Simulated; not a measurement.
# Lu3Pt2: a trial structure relaxed, part 2 of 3

Aim: relax a trial structure of Lu3Pt2 and see where it ends.

DFT PBE, scalar-relativistic, plane waves, PAW. The steps go on from the part before.

### Step 3. Coarse relaxation

The input, input.yaml:

```yaml
crystal:
  lattice:
    - [4.43682602, 0.0, 0.0]
    - [-2.21841301, 3.84240405, 0.0]
    - [0.0, 0.0, 5.50319131]
  atoms:
    - { symbol: Lu, position: [0.66666667, 0.33333333, 0.24226978] }
    - { symbol: Lu, position: [0.66666667, 0.33333333, 0.75773022] }
    - { symbol: Lu, position: [0.0, 0.0, 0.5] }
    - { symbol: Pt, position: [0.0, 0.0, 0.0] }
    - { symbol: Pt, position: [0.33333333, 0.66666667, 0.5] }
basis:
  ecutwfc: 420
kpoints:
  mp_grid: { grid: [6, 6, 4] }
hamiltonian:
  xc: pbe
scf:
  occupations: { method: gaussian, width: 0.1 }
  lower_state_search: "off"
output:
  forces: true
  stress: true
  eigenvalues: true
relax:
  adjacent_minimum: "off"
  f_tol: 0.04
  max_steps: 70
  cell: { stress_tol: 0.4 }
```

Run with:

```sh
> dft run input.yaml --threads 1 --pin off --max-ram 2560MiB --backend cpu --events-out ev --progress --plain --runs-dir out
```

Log:

```text
Warning: RAYON_NUM_THREADS=1 ignored (pool sized by the plan → 1); use --threads N
Engine: dft, x86_64-unknown-linux-gnu
Pseudopotentials: kind: paw
Pseudopotential: Lu, paw, valence charge 25, recommended cutoff 420 eV (normal), Lu.paw
Pseudopotential: Pt, paw, valence charge 18, recommended cutoff 420 eV (normal), Pt.paw
Functional definition: PBE
  parameter kappa = 0.804
  parameter beta = 0.06672455060314922
  exchange = pbe_x(kappa = kappa, mu = beta*pi^2/3)
  correlation = pbe_c(beta = beta)
Crystal: 5 atoms, lattice volume = 93.819 Å³
Basis set: ecut = 420 eV, 1849 PW (Γ), exchange–correlation on 60×60×80 points (8 copies of the dense FFT grid, shifted against one another)
Bands: 67, of which v1, the nominal top of the filled ones, is band 56 counted from 1 (55 counted from 0)
Symmetry: 12 space group operations
Space group: P-6m2 (ITA 187), of the structure as read, at distance tolerance 4.5e-5 Å
k-points: 21 of 144 (time reversal used)
Non-local potential: Lu, projectors of the file, l = 0: 3, l = 1: 2, l = 2: 2, l = 3: 3
Non-local potential: Pt, projectors of the file, l = 0: 3, l = 1: 2, l = 2: 2, l = 3: 1
PAW form: soft (Blöchl's): semilocal exchange-correlation on the pseudo side does not see the compensation charge
PAW one-centre angular grid: Lu, 590 points (default); XC on 64 Gauss nodes
PAW one-centre angular grid: Pt, 590 points (default); XC on 64 Gauss nodes
Initial density: superposition of atomic densities (neutral atoms: chi_scale 0, normalization atom), corrected by the library's trained network
Initial wavefunctions: pseudopotential atomic-orbital guess
Functional: x = pbe(κ = 0.804, μ = 0.2195149727645171), c = pbe(β = 0.06672455060314922)
SCF iter   1: F=—  HF=-69243.715200 eV  |F-HF|=—  |Δ(HF+E_count)|=         —  Δρ=6.49e-3  dr2=6.41e-2  ethr=1.77e-3  ⟨swp⟩=6.3  Hψ=6337  notcnv=0  defer=1
preconditioner: auto → LDOS  [metal: Δε(μ)=0.023 eV  Ē_g=11.962 eV  σ=0.100 eV  W_gap=0.13  n_scr=22 (ndim 8)  ℏωp=36.2 eV  f_vac=0.030  D(μ)=4.41/eV (n_scr^D=40)  β→1.0]
SCF iter   2: F=—  HF=-69243.696276 eV  |F-HF|=—  |Δ(HF+E_count)|=   1.89e-2  Δρ=2.97e-3  dr2=6.12e-3  ethr=5.78e-5  ⟨swp⟩=3.0  Hψ=3106  notcnv=0  defer=66
SCF iter   3: F=—  HF=-69243.698360 eV  |F-HF|=—  |Δ(HF+E_count)|=   2.08e-3  Δρ=2.18e-3  dr2=3.08e-3  ethr=5.51e-6  ⟨swp⟩=3.4  Hψ=3686  notcnv=0  defer=66
SCF iter   4: F=—  HF=-69243.695902 eV  |F-HF|=—  |Δ(HF+E_count)|=   2.46e-3  Δρ=1.13e-3  dr2=1.23e-3  ethr=2.78e-6  ⟨swp⟩=3.2  Hψ=3271  notcnv=0  defer=66
SCF iter   5: F=—  HF=-69243.695369 eV  |F-HF|=—  |Δ(HF+E_count)|=   5.33e-4  Δρ=3.98e-4  dr2=1.94e-4  ethr=1.11e-6  ⟨swp⟩=3.0  Hψ=2927  notcnv=0  defer=37
SCF iter   6: F=—  HF=-69243.695338 eV  |F-HF|=—  |Δ(HF+E_count)|=   3.08e-5  Δρ=1.70e-4  dr2=2.18e-5  ethr=1.75e-7  ⟨swp⟩=2.0  Hψ=2360  notcnv=0  defer=37
SCF iter   7: F=—  HF=-69243.695334 eV  |F-HF|=—  |Δ(HF+E_count)|=   3.53e-6  Δρ=1.12e-4  dr2=1.04e-5  ethr=1.96e-8  ⟨swp⟩=3.0  Hψ=3182  notcnv=0  defer=37
SCF iter   8: F=—  HF=-69243.695331 eV  |F-HF|=—  |Δ(HF+E_count)|=   3.61e-6  Δρ=4.61e-5  dr2=1.37e-6  ethr=9.33e-9  ⟨swp⟩=3.0  Hψ=2972  notcnv=0  defer=37
SCF iter   9: F=—  HF=-69243.695331 eV  |F-HF|=—  |Δ(HF+E_count)|=   1.59e-7  Δρ=1.69e-5  dr2=1.49e-7  ethr=1.23e-9  ⟨swp⟩=3.0  Hψ=2960  notcnv=0  defer=37
SCF iter  10: F=-69243.695331 eV  HF=-69243.695331 eV  |F-HF|=7.51e-9  |Δ(HF+E_count)|=   1.15e-7  Δρ=5.70e-6  dr2=1.88e-8  ethr=9.01e-11  ⟨swp⟩=12.9  Hψ=9210  notcnv=0
SCF 1 converged in 10 iterations: F = -69243.695331 eV  dr2 = 1.88e-8
relax step   1: F+E_penalty+E_count = -69243.69533066 eV  Δ(F+E_penalty+E_count) = +0.000e0 eV  max|allowed force component| = 1.846e0 eV/Å  Δτ_max = 0.0000 Å  P = +33.249 GPa  Ω = 93.819 Å³  (10 SCF iters, dr2 threshold 1.00e-7 eV, accepted)
Crystal: 5 atoms, lattice volume = 106.209 Å³
Basis set: ecut = 420 eV, 2101 PW (Γ), exchange–correlation on 60×60×80 points (8 copies of the dense FFT grid, shifted against one another)
Initial density: handed on by an earlier stage of this run
Initial wavefunctions: those handed on with the density
iter 1 solved again at ethr=2.56e-3 eV; its pass at ethr=3.10e-3 eV (dr2=2.84e0 eV) is discarded
SCF iter   1: F=—  HF=-69246.047895 eV  |F-HF|=—  |Δ(HF+E_count)|=         —  Δρ=3.12e-2  dr2=2.87e0  ethr=2.56e-3  ⟨swp⟩=1.1  Hψ=10337  notcnv=0
preconditioner: auto → LDOS  [metal: Δε(μ)=0.037 eV  Ē_g=11.656 eV  σ=0.100 eV  W_gap=0.20  n_scr=40 (ndim 8)  ℏωp=34.0 eV  f_vac=0.038  D(μ)=2.86/eV (n_scr^D=22)  β→1.0]
SCF iter   2: F=—  HF=-69245.743237 eV  |F-HF|=—  |Δ(HF+E_count)|=   3.05e-1  Δρ=3.17e-2  dr2=1.33e0  ethr=2.56e-3  ⟨swp⟩=5.4  Hψ=4037  notcnv=0
SCF iter   3: F=—  HF=-69245.477446 eV  |F-HF|=—  |Δ(HF+E_count)|=   2.66e-1  Δρ=3.42e-3  dr2=1.39e-2  ethr=1.20e-3  ⟨swp⟩=4.2  Hψ=3203  notcnv=0  defer=70
SCF iter   4: F=—  HF=-69245.488311 eV  |F-HF|=—  |Δ(HF+E_count)|=   1.09e-2  Δρ=3.76e-3  dr2=1.36e-2  ethr=1.25e-5  ⟨swp⟩=4.0  Hψ=4223  notcnv=0  defer=70
SCF iter   5: F=—  HF=-69245.477769 eV  |F-HF|=—  |Δ(HF+E_count)|=   1.05e-2  Δρ=1.03e-3  dr2=6.33e-4  ethr=1.23e-5  ⟨swp⟩=4.1  Hψ=3552  notcnv=0  defer=70
SCF iter   6: F=—  HF=-69245.477730 eV  |F-HF|=—  |Δ(HF+E_count)|=   3.96e-5  Δρ=2.72e-4  dr2=7.57e-5  ethr=5.70e-7  ⟨swp⟩=3.3  Hψ=3704  notcnv=0  defer=70
SCF iter   7: F=—  HF=-69245.477716 eV  |F-HF|=—  |Δ(HF+E_count)|=   1.40e-5  Δρ=1.32e-4  dr2=1.27e-5  ethr=6.82e-8  ⟨swp⟩=3.2  Hψ=3508  notcnv=0  defer=70
SCF iter   8: F=—  HF=-69245.477715 eV  |F-HF|=—  |Δ(HF+E_count)|=   5.84e-7  Δρ=4.00e-5  dr2=1.08e-6  ethr=1.15e-8  ⟨swp⟩=3.0  Hψ=3466  notcnv=0  defer=70
SCF iter   9: F=—  HF=-69245.477716 eV  |F-HF|=—  |Δ(HF+E_count)|=   1.01e-6  Δρ=3.17e-5  dr2=7.83e-7  ethr=4.50e-10  ⟨swp⟩=17.2  Hψ=11320  notcnv=0
SCF iter  10: F=-69245.477716 eV  HF=-69245.477716 eV  |F-HF|=4.85e-8  |Δ(HF+E_count)|=   5.05e-7  Δρ=8.03e-6  dr2=5.04e-8  ethr=4.50e-10  ⟨swp⟩=7.9  Hψ=9503  notcnv=0
SCF 2 converged in 10 iterations: F = -69245.477716 eV  dr2 = 5.04e-8
relax step   2: F+E_penalty+E_count = -69245.47771557 eV  Δ(F+E_penalty+E_count) = -1.782e0 eV  max|allowed force component| = 6.705e-1 eV/Å  Δτ_max = 0.0731 Å  P = +12.176 GPa  Ω = 106.209 Å³  energy of the carried Pulay correction = -6.263e-3 eV  (10 SCF iters, dr2 threshold 5.00e-7 eV, accepted)
Crystal: 5 atoms, lattice volume = 113.924 Å³
Basis set: ecut = 420 eV, 2211 PW (Γ), exchange–correlation on 60×60×80 points (8 copies of the dense FFT grid, shifted against one another)
iter 1 solved again at ethr=7.27e-4 eV; its pass at ethr=3.10e-3 eV (dr2=8.07e-1 eV) is discarded
SCF iter   1: F=—  HF=-69246.083394 eV  |F-HF|=—  |Δ(HF+E_count)|=         —  Δρ=1.66e-2  dr2=8.08e-1  ethr=7.27e-4  ⟨swp⟩=1.9  Hψ=9932  notcnv=0
preconditioner: auto → LDOS  [metal: Δε(μ)=0.049 eV  Ē_g=11.502 eV  σ=0.100 eV  W_gap=0.27  n_scr=40 (ndim 8)  ℏωp=32.8 eV  f_vac=0.040  D(μ)=3.22/eV (n_scr^D=22)  β→1.0]
SCF iter   2: F=—  HF=-69245.989704 eV  |F-HF|=—  |Δ(HF+E_count)|=   9.37e-2  Δρ=1.45e-2  dr2=3.16e-1  ethr=7.27e-4  ⟨swp⟩=3.3  Hψ=2798  notcnv=0
SCF iter   3: F=—  HF=-69245.936599 eV  |F-HF|=—  |Δ(HF+E_count)|=   5.31e-2  Δρ=2.71e-3  dr2=1.73e-2  ethr=2.85e-4  ⟨swp⟩=3.0  Hψ=2944  notcnv=0  defer=69
SCF iter   4: F=—  HF=-69245.935077 eV  |F-HF|=—  |Δ(HF+E_count)|=   1.52e-3  Δρ=1.22e-3  dr2=2.22e-3  ethr=1.56e-5  ⟨swp⟩=3.0  Hψ=3168  notcnv=0  defer=69
SCF iter   5: F=—  HF=-69245.933817 eV  |F-HF|=—  |Δ(HF+E_count)|=   1.26e-3  Δρ=5.84e-4  dr2=2.88e-4  ethr=2.00e-6  ⟨swp⟩=3.0  Hψ=3744  notcnv=0  defer=69
SCF iter   6: F=—  HF=-69245.933850 eV  |F-HF|=—  |Δ(HF+E_count)|=   3.25e-5  Δρ=2.57e-4  dr2=6.77e-5  ethr=2.59e-7  ⟨swp⟩=3.0  Hψ=3560  notcnv=0  defer=69
SCF iter   7: F=—  HF=-69245.933850 eV  |F-HF|=—  |Δ(HF+E_count)|=   2.59e-7  Δρ=1.07e-4  dr2=9.77e-6  ethr=6.10e-8  ⟨swp⟩=3.5  Hψ=3472  notcnv=0  defer=69
SCF iter   8: F=—  HF=-69245.933852 eV  |F-HF|=—  |Δ(HF+E_count)|=   1.81e-6  Δρ=5.58e-5  dr2=2.27e-6  ethr=8.81e-9  ⟨swp⟩=3.4  Hψ=3612  notcnv=0  defer=69
SCF iter   9: F=—  HF=-69245.933854 eV  |F-HF|=—  |Δ(HF+E_count)|=   1.95e-6  Δρ=3.00e-5  dr2=8.28e-7  ethr=2.04e-9  ⟨swp⟩=3.0  Hψ=3352  notcnv=0  defer=69
SCF iter  10: F=-69245.933853 eV  HF=-69245.933853 eV  |F-HF|=2.43e-8  |Δ(HF+E_count)|=   5.73e-7  Δρ=1.09e-5  dr2=7.53e-8  ethr=4.50e-10  ⟨swp⟩=14.4  Hψ=9440  notcnv=0
SCF 3 converged in 10 iterations: F = -69245.933853 eV  dr2 = 7.53e-8
relax step   3: F+E_penalty+E_count = -69245.93385319 eV  Δ(F+E_penalty+E_count) = -4.561e-1 eV  max|allowed force component| = 1.053e0 eV/Å  Δτ_max = 0.0185 Å  P = +4.425 GPa  Ω = 113.924 Å³  energy of the carried Pulay correction = -9.788e-3 eV  (10 SCF iters, dr2 threshold 5.00e-7 eV, accepted)
[... from here on, the SCF cycles and remarks between the steps are left out ...]
relax step   4: F+E_penalty+E_count = -69246.18796053 eV  Δ(F+E_penalty+E_count) = -2.541e-1 eV  max|allowed force component| = 4.469e-1 eV/Å  Δτ_max = 0.0110 Å  P = +1.998 GPa  Ω = 117.572 Å³  energy of the carried Pulay correction = -1.137e-2 eV  (10 SCF iters, dr2 threshold 5.00e-7 eV, accepted)
relax step   5: F+E_penalty+E_count = -69246.26033253 eV  Δ(F+E_penalty+E_count) = -7.237e-2 eV  max|allowed force component| = 7.476e-2 eV/Å  Δτ_max = 0.0000 Å  P = -0.152 GPa  Ω = 120.763 Å³  energy of the carried Pulay correction = -1.270e-2 eV  (11 SCF iters, dr2 threshold 5.00e-7 eV, accepted)
relax step   6: F+E_penalty+E_count = -69246.26085778 eV  Δ(F+E_penalty+E_count) = -5.252e-4 eV  max|allowed force component| = 1.530e-2 eV/Å  Δτ_max = 0.0033 Å  P = -0.010 GPa  Ω = 120.592 Å³  energy of the carried Pulay correction = -1.263e-2 eV  (8 SCF iters, dr2 threshold 3.49e-7 eV, accepted)
relax step   7: F+E_penalty+E_count = -69246.32927710 eV  Δ(F+E_penalty+E_count) = -6.842e-2 eV  max|allowed force component| = 1.397e-2 eV/Å  Δτ_max = 0.0000 Å  P = +0.849 GPa  Ω = 120.592 Å³  stress off target by 2.06e0 GPa  SCF on the basis re-selected at this cell (its energy is not comparable with the rows above)  (9 SCF iters)
relax step   8: F+E_penalty+E_count = -69246.35522700 eV  Δ(F+E_penalty+E_count) = -2.595e-2 eV  max|allowed force component| = 6.084e-2 eV/Å  Δτ_max = 0.0086 Å  P = +0.183 GPa  Ω = 121.945 Å³  energy of the carried Pulay correction = -4.555e-4 eV  (9 SCF iters, dr2 threshold 5.00e-7 eV, accepted)
relax step   9: F+E_penalty+E_count = -69246.41519160 eV  Δ(F+E_penalty+E_count) = -5.996e-2 eV  max|allowed force component| = 1.003e-1 eV/Å  Δτ_max = 0.0292 Å  P = -0.155 GPa  Ω = 123.385 Å³  energy of the carried Pulay correction = -8.870e-4 eV  (9 SCF iters, dr2 threshold 5.00e-7 eV, accepted)
relax step  10: F+E_penalty+E_count = -69246.43402093 eV  Δ(F+E_penalty+E_count) = -1.883e-2 eV  max|allowed force component| = 3.393e-3 eV/Å  Δτ_max = 0.0372 Å  P = +0.391 GPa  Ω = 123.940 Å³  energy of the carried Pulay correction = -9.688e-4 eV  (9 SCF iters, dr2 threshold 5.00e-7 eV, accepted)
relax step  11: F+E_penalty+E_count = -69246.43491911 eV  Δ(F+E_penalty+E_count) = -8.982e-4 eV  max|allowed force component| = 6.675e-3 eV/Å  Δτ_max = 0.0029 Å  P = -0.071 GPa  Ω = 124.541 Å³  energy of the carried Pulay correction = -1.228e-3 eV  (8 SCF iters, dr2 threshold 5.00e-7 eV, accepted)
Basis set: ecut = 420 eV, 2431 PW (Γ), exchange–correlation on 60×60×100 points (8 copies of the dense FFT grid, shifted against one another)
iter 1 solved again at ethr=3.24e-8 eV; its pass at ethr=3.10e-3 eV (dr2=3.60e-5 eV) is discarded
SCF iter   1: F=—  HF=-69246.437663 eV  |F-HF|=—  |Δ(HF+E_count)|=         —  Δρ=2.89e-4  dr2=7.14e-6  ethr=3.24e-8  ⟨swp⟩=5.2  Hψ=12746  notcnv=0
preconditioner: auto → LDOS  [metal: Δε(μ)=0.048 eV  Ē_g=11.454 eV  σ=0.100 eV  W_gap=0.27  n_scr=36 (ndim 8)  ℏωp=31.4 eV  f_vac=0.033  D(μ)=4.87/eV (n_scr^D=36)  β→1.0]
SCF iter   2: F=—  HF=-69246.438085 eV  |F-HF|=—  |Δ(HF+E_count)|=   4.22e-4  Δρ=6.97e-5  dr2=3.60e-6  ethr=6.43e-9  ⟨swp⟩=3.0  Hψ=3327  notcnv=0
SCF iter   3: F=—  HF=-69246.438083 eV  |F-HF|=—  |Δ(HF+E_count)|=   1.64e-6  Δρ=7.00e-5  dr2=4.60e-6  ethr=3.24e-9  ⟨swp⟩=4.3  Hψ=4041  notcnv=0
SCF iter   4: F=—  HF=-69246.438079 eV  |F-HF|=—  |Δ(HF+E_count)|=   4.06e-6  Δρ=2.53e-5  dr2=6.26e-7  ethr=3.24e-9  ⟨swp⟩=3.2  Hψ=2904  notcnv=0
SCF iter   5: F=—  HF=-69246.438079 eV  |F-HF|=—  |Δ(HF+E_count)|=   6.47e-7  Δρ=7.35e-6  dr2=6.85e-8  ethr=5.64e-10  ⟨swp⟩=3.0  Hψ=2843  notcnv=0
SCF iter   6: F=—  HF=-69246.438079 eV  |F-HF|=—  |Δ(HF+E_count)|=   5.39e-8  Δρ=1.47e-6  dr2=2.45e-9  ethr=2.88e-12  ⟨swp⟩=7.4  Hψ=10844  notcnv=0
SCF iter   7: F=-69246.438079 eV  HF=-69246.438079 eV  |F-HF|=4.80e-10  |Δ(HF+E_count)|=  8.73e-11  Δρ=7.00e-7  dr2=8.62e-10  ethr=2.21e-12  ⟨swp⟩=6.3  Hψ=6439  notcnv=0
SCF 12 converged in 7 iterations: F = -69246.438079 eV  dr2 = 8.62e-10
relax step  12: F+E_penalty+E_count = -69246.43807872 eV  Δ(F+E_penalty+E_count) = -3.160e-3 eV  max|allowed force component| = 5.622e-3 eV/Å  Δτ_max = 0.0000 Å  P = -0.044 GPa  Ω = 124.541 Å³  stress off target by 4.50e-2 GPa  SCF on the basis re-selected at this cell (its energy is not comparable with the rows above)  (7 SCF iters)
basis re-selected at this cell: Δ(F+E_penalty+E_count) = -3.160e-3 eV, ΔP = +0.027 GPa vs the last step (what re-selecting the basis moved, of the pressure what is left beyond the Pulay correction that the steps carried, after the strain that the cell walked since its last selection, with what the two solves' SCF thresholds leave and, on support functions, any second-order correction that the steps lacked; it is no measure of the basis error at this ecutwfc). The dense FFT grid was sized anew with the basis: this SCF ran on 30×30×50 points, the steps before it on 32×32×45, so part of this shift can come from that change (see relax.cell in the input reference). This SCF's stress stands 4.50e-2 GPa from its target on what of the cell is left free (relax.cell.stress_tol is 4.00e-1 GPa) and its largest allowed force component is 5.62e-3 eV/Å (relax.f_tol is 4.00e-2 eV/Å): within both
SCF converged after 7 iterations
Free energy (F): -69246.438079 eV
Harris-Foulkes:  -69246.438079 eV  (|F-HF|=4.80e-10)
Internal energy: -69246.413723 eV  (E = F + TS)
E sigma→0 (E₀):  -69246.425901 eV
Entropy (-TS):   -0.024356 eV (-4.871 meV/atom)
Fermi energy:    14.996628 eV
--- Per-component energies (eV) ---
  E_band       = -488.822443
  E_kinetic    = 2533.314562
  E_local      = -24874.643719  (includes V_loc(G=0)·N_el)
  E_nonlocal   = 2129.596840
  E_hartree    = 10315.202962
  E_xc         = -1179.180405
  E_vxc        = -1381.652672  (∫ρ·V_xc dr)
  E_paw        = -41033.009797  (= ΣΔE_a)
  E_vpaw       = 474.154334  (= ΣTr[D̂ρ^β])
  E_aug_tail   = 0.000481  (compensation charges beyond the density's cutoff)
  E_ewald      = -17137.694646
  E_smearing   = -0.024356  (= −TS)
  E_closure    = -0.000000  (closes the sum)
  Σ components = -69246.438079   (vs F -69246.438079, Δ=0.00e0)
--- Forces (eV/Å), atoms counted from 1 ---
  atom   1  Lu     0.00000000    -0.00000000    -0.00562243
  atom   2  Lu     0.00000000    -0.00000000     0.00562243
  atom   3  Lu    -0.00000000     0.00000000     0.00000000
  atom   4  Pt    -0.00000000     0.00000000     0.00000000
  atom   5  Pt    -0.00000000    -0.00000000     0.00000000
  max |Σ_I F_I| component: 1.39e-16 eV/Å
--- Stress (GPa, compression-positive) ---
       -0.045038       0.000000       0.000000
        0.000000      -0.045038       0.000000
        0.000000       0.000000      -0.041902
  P = ⅓ Tr σ = -0.0440 GPa (-0.440 kbar)
--- Band table (eV; the first three rows and the last of 21) ---
  k-point 0: bands = ["-83.5321", "-83.0931", "-41.6956", "-41.6751", "-40.7374", "-37.8608", "-37.8608", "-37.5973", "-37.3077", "-37.3077", "-37.2954", "-12.5794", "-12.3517", "-12.3517", "-12.2984", "-12.2984", "-12.2287", "-11.5509", "-11.5509", "-11.5068", "7.9920", "9.5282", "9.5398", "9.5398", "9.5692", "9.5721", "9.5721", "9.5753", "9.5753", "9.5884", "9.6010", "9.6010", "9.6018", "9.6054", "9.6073", "10.1960", "10.3504", "10.3504", "10.4068", "10.4068", "10.4482", "10.4769", "10.5803", "11.4217", "11.4217", "11.5330", "11.5330", "11.5434", "11.9793", "11.9793", "12.3175", "12.3175", "12.3907", "12.8897", "14.8920", "14.8920", "16.1522", "16.5190", "16.5190", "16.5775", "16.5775", "18.6836", "18.7353", "18.7353", "19.3546", "19.3565", "19.3565"]
  k-point 1: bands = ["-83.5321", "-83.0931", "-41.6952", "-41.6754", "-40.7374", "-37.8608", "-37.8608", "-37.5973", "-37.3077", "-37.3077", "-37.2954", "-12.5764", "-12.3459", "-12.3459", "-12.3046", "-12.3046", "-12.2276", "-11.5505", "-11.5505", "-11.5122", "8.2016", "9.5299", "9.5439", "9.5439", "9.5634", "9.5667", "9.5667", "9.5801", "9.5801", "9.5852", "9.5953", "9.5953", "9.5967", "9.6055", "9.6072", "9.9599", "10.3518", "10.3518", "10.4059", "10.4059", "10.4447", "10.4730", "10.4769", "11.4346", "11.4957", "11.4957", "11.5809", "11.5809", "11.9316", "11.9316", "11.9514", "12.1846", "12.1846", "13.9770", "15.0746", "15.0746", "16.1663", "16.1663", "16.2580", "16.9700", "16.9700", "17.9158", "18.1311", "18.1311", "19.1679", "20.0088", "20.0088"]
  k-point 2: bands = ["-83.5321", "-83.0931", "-41.6949", "-41.6758", "-40.7374", "-37.8608", "-37.8608", "-37.5973", "-37.3077", "-37.3077", "-37.2954", "-12.5733", "-12.3375", "-12.3375", "-12.3135", "-12.3135", "-12.2264", "-11.5501", "-11.5501", "-11.5177", "8.5444", "9.4052", "9.5388", "9.5491", "9.5491", "9.5640", "9.5640", "9.5811", "9.5817", "9.5817", "9.5891", "9.5891", "9.5917", "9.6057", "9.6070", "9.6373", "10.3533", "10.3533", "10.4050", "10.4050", "10.4248", "10.4445", "10.4769", "11.3955", "11.6083", "11.6083", "11.6453", "11.6453", "11.8666", "11.8666", "11.8716", "12.0186", "12.0186", "14.8427", "15.3026", "15.3026", "15.9671", "15.9671", "16.3011", "17.1501", "17.1501", "17.2674", "17.8140", "17.8140", "18.8535", "20.2483", "20.2483"]
  k-point 20: bands = ["-83.5321", "-83.0931", "-41.6948", "-41.6748", "-40.7523", "-37.8618", "-37.8407", "-37.5972", "-37.3082", "-37.3075", "-37.2958", "-12.5520", "-12.3864", "-12.3511", "-12.3451", "-12.3128", "-12.2605", "-11.5696", "-11.5138", "-11.5038", "9.5322", "9.5409", "9.5518", "9.5609", "9.5701", "9.5772", "9.5776", "9.5780", "9.5812", "9.5851", "9.5862", "9.5866", "9.5963", "9.5970", "10.1431", "10.1689", "10.3890", "10.3915", "10.4398", "10.4548", "10.4648", "10.4655", "10.8879", "11.4177", "11.4258", "11.4773", "11.8868", "11.9459", "11.9593", "11.9836", "12.0054", "12.3829", "12.4202", "13.3779", "14.4264", "14.6375", "14.8640", "14.8716", "15.7150", "17.0591", "17.1605", "17.3940", "18.2096", "18.5168", "19.2141", "19.2145", "19.8452"]
--- Relaxed structure (10 steps of the walk, 10 accepted, 2 SCFs on fresh bases) ---
  F+E_penalty+E_count = -69246.43807872 eV   max|allowed force component| = 5.622e-3 eV/Å   (the final SCF, on the basis selected at the relaxed cell)
  cell:  # Å, volume = 124.5408 Å³
    - [4.467408487530378, 0.0, 0.0]
    - [-2.233704243765189, 3.868889239283524, 0.0]
    - [0.0, 0.0, 7.205589829372834]
  atoms:
    - { symbol: Lu, position: [0.6666666666666666, 0.3333333333333334, 0.21512405193988418] }
    - { symbol: Lu, position: [0.6666666666666666, 0.3333333333333334, 0.7848759480601158] }
    - { symbol: Lu, position: [-4.2188474819950675e-17, 3.70074342231036e-17, 0.5] }
    - { symbol: Pt, position: [-4.2188474819950675e-17, 3.7007434223103596e-17, 0.0] }
    - { symbol: Pt, position: [0.3333333333333333, 0.6666666666666667, 0.5] }
```

Run time: 2.4 min. Hardware: 1 thread of Intel Xeon 6975P-C (Granite Rapids), shared host; peak memory 0.5 GiB.

The steps of the relaxation:

| step | energy from step 1 (eV/cell) | largest force component (eV/Å) | pressure (GPa) | volume (Å³) |
| --- | --- | --- | --- | --- |
| 1 | 0.0000 | 1.8463 | 33.25 | 93.82 |
| 2 | -1.7824 | 0.6705 | 12.18 | 106.21 |
| 3 | -2.2385 | 1.0533 | 4.43 | 113.92 |
| 4 | -2.4926 | 0.4470 | 2.00 | 117.57 |
| 5 | -2.5650 | 0.0748 | -0.15 | 120.76 |
| 6 | -2.5655 | 0.0153 | -0.01 | 120.59 |
| 7 | -2.6339 | 0.0140 | 0.85 | 120.59 |
| 8 | -2.6599 | 0.0608 | 0.18 | 121.94 |
| 9 | -2.7199 | 0.1003 | -0.16 | 123.38 |
| 10 | -2.7387 | 0.0034 | 0.39 | 123.94 |
| 11 | -2.7396 | 0.0067 | -0.07 | 124.54 |
| 12 | -2.7427 | 0.0056 | -0.04 | 124.54 |

Step 1 is the start. Steps 7, 12 each repeat the geometry before them on a plane-wave basis chosen anew, so the energy can jump there without any move.

|  | before | after | change |
| --- | --- | --- | --- |
| a (Å) | 4.437 | 4.467 | +0.7 % |
| b (Å) | 4.437 | 4.467 | +0.7 % |
| c (Å) | 5.503 | 7.206 | +30.9 % |
| volume (Å³/atom) | 18.76 | 24.91 | +32.7 % |
| shortest distance (Å) | 2.562 | 2.579 | +0.7 % |
| space group (0.01 Å) | P-6m2 | P-6m2 | same |

The run keeps the 12 symmetry operations of the start, so it could not have lowered the symmetry.

(Part 2 of 3 ends here.)
